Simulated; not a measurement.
# RbAl2: a trial structure relaxed

Aim: relax a trial structure of RbAl2 and see where it ends.

Method: DFT PBE, scalar-relativistic, plane waves, PAW.

1 further run of the same task is left out (it didn't finish).

## (1) Starting point

It takes space group P-6m2 (No. 187, hexagonal). The conventional cell has a = 2.776 Å, b = 2.776 Å, c = 14.782 Å, α = 90.00°, β = 90.00°, γ = 120.00°. Rb (site symmetry -6m2) is surrounded by 6 Al at 2.10 Å. Around Al (site symmetry 3m) lie 3 Rb at 2.10 Å.

Structure file:

```cif
data_structure
_symmetry_space_group_name_H-M 'P 1'
_symmetry_Int_Tables_number 1
_cell_length_a 2.7763
_cell_length_b 2.7763
_cell_length_c 14.7825
_cell_angle_alpha 90.000
_cell_angle_beta 90.000
_cell_angle_gamma 120.000
_cell_volume 98.68
loop_
_atom_site_label
_atom_site_type_symbol
_atom_site_fract_x
_atom_site_fract_y
_atom_site_fract_z
_atom_site_occupancy
Rb1 Rb 0.33333 0.66667 0.00000 1
Al1 Al 0.66667 0.33333 0.90800 1
Al2 Al 0.66667 0.33333 0.09200 1
```

A structure generator made this guess: species swapped into a database cell of WS2 (P-6m2, No. 187), with Rb on the W sites and Al on the S sites. The dimensions are guesses.

## (2) A first look at the guess

input.yaml reads:

```yaml
crystal:
  lattice:
    - [2.77631767, 0.0, 0.0]
    - [-1.38815884, 2.40436163, 0.0]
    - [0.0, 0.0, 14.78245671]
  atoms:
    - { symbol: Rb, position: [0.33333333, 0.66666667, 0.0] }
    - { symbol: Al, position: [0.66666667, 0.33333333, 0.90799952] }
    - { symbol: Al, position: [0.66666667, 0.33333333, 0.09200048] }
basis:
  ecutwfc: 420
kpoints:
  mp_grid: { grid: [6, 6, 2] }
hamiltonian:
  xc: pbe
scf:
  occupations: { method: gaussian, width: 0.1 }
  lower_state_search: "off"
output:
  forces: true
  stress: true
  eigenvalues: true
```

On the command line:

```bash
dft run input.yaml --threads 1 --pin off --max-ram 2560MiB --backend cpu --events-out ev --progress --plain --runs-dir out
```

Log, cut to the lines that bear on the results:

```text
Warning: RAYON_NUM_THREADS=1 ignored (pool sized by the plan → 1); use --threads N
[...]
Pseudopotentials: kind: paw
Pseudopotential: Rb, paw, valence charge 9, recommended cutoff 420 eV (normal), Rb.paw
Pseudopotential: Al, paw, valence charge 3, recommended cutoff 420 eV (normal), Al.paw
Functional definition: PBE
[...]
Crystal: 3 atoms, lattice volume = 98.677 Å³
Basis set: ecut = 420 eV, 1933 PW (Γ), exchange–correlation on 40×40×200 points (8 copies of the dense FFT grid, shifted against one another)
Bands: 12, of which v1, the nominal top of the filled ones, is band 8 counted from 1 (7 counted from 0)
Symmetry: 12 space group operations
Space group: P-6m2 (ITA 187), of the structure as read, at distance tolerance 4.6e-5 Å
[...]
SCF converged after 10 iterations
Free energy (F): -4321.347669 eV
[...]
E sigma→0 (E₀):  -4321.340142 eV
Entropy (-TS):   -0.015056 eV (-5.019 meV/atom)
Fermi energy:    3.454985 eV
[...]
--- Forces (eV/Å), atoms counted from 1 ---
  atom   1  Rb     0.00000000     0.00000000     0.00000000
  atom   2  Al     0.00000000    -0.00000000   -13.93442380
  atom   3  Al     0.00000000    -0.00000000    13.93442380
[...]
--- Stress (GPa, compression-positive) ---
       49.416592      -0.000000       0.000000
       -0.000000      49.416592       0.000000
        0.000000       0.000000      61.539117
  P = ⅓ Tr σ = 53.4574 GPa (534.574 kbar)
--- Band table (eV; the first three rows and the last of 14) ---
  k-point 0: bands = ["-28.9571", "-14.5882", "-8.7565", "-8.7565", "-3.9197", "-1.2488", "2.2853", "4.9049", "5.5851", "5.5851", "6.5233", "7.3574"]
[...]
```

It took 1.6 s on 1 thread of Intel Xeon 6975P-C (Granite Rapids), shared host; peak memory 0.37 GiB.

Read-out: pressure 53.5 GPa, largest force 13.93 eV/Å, gap on this mesh none (metal). A guess like this is first relaxed loosely on the coarse mesh.

(Part 1 of 3 ends here.)
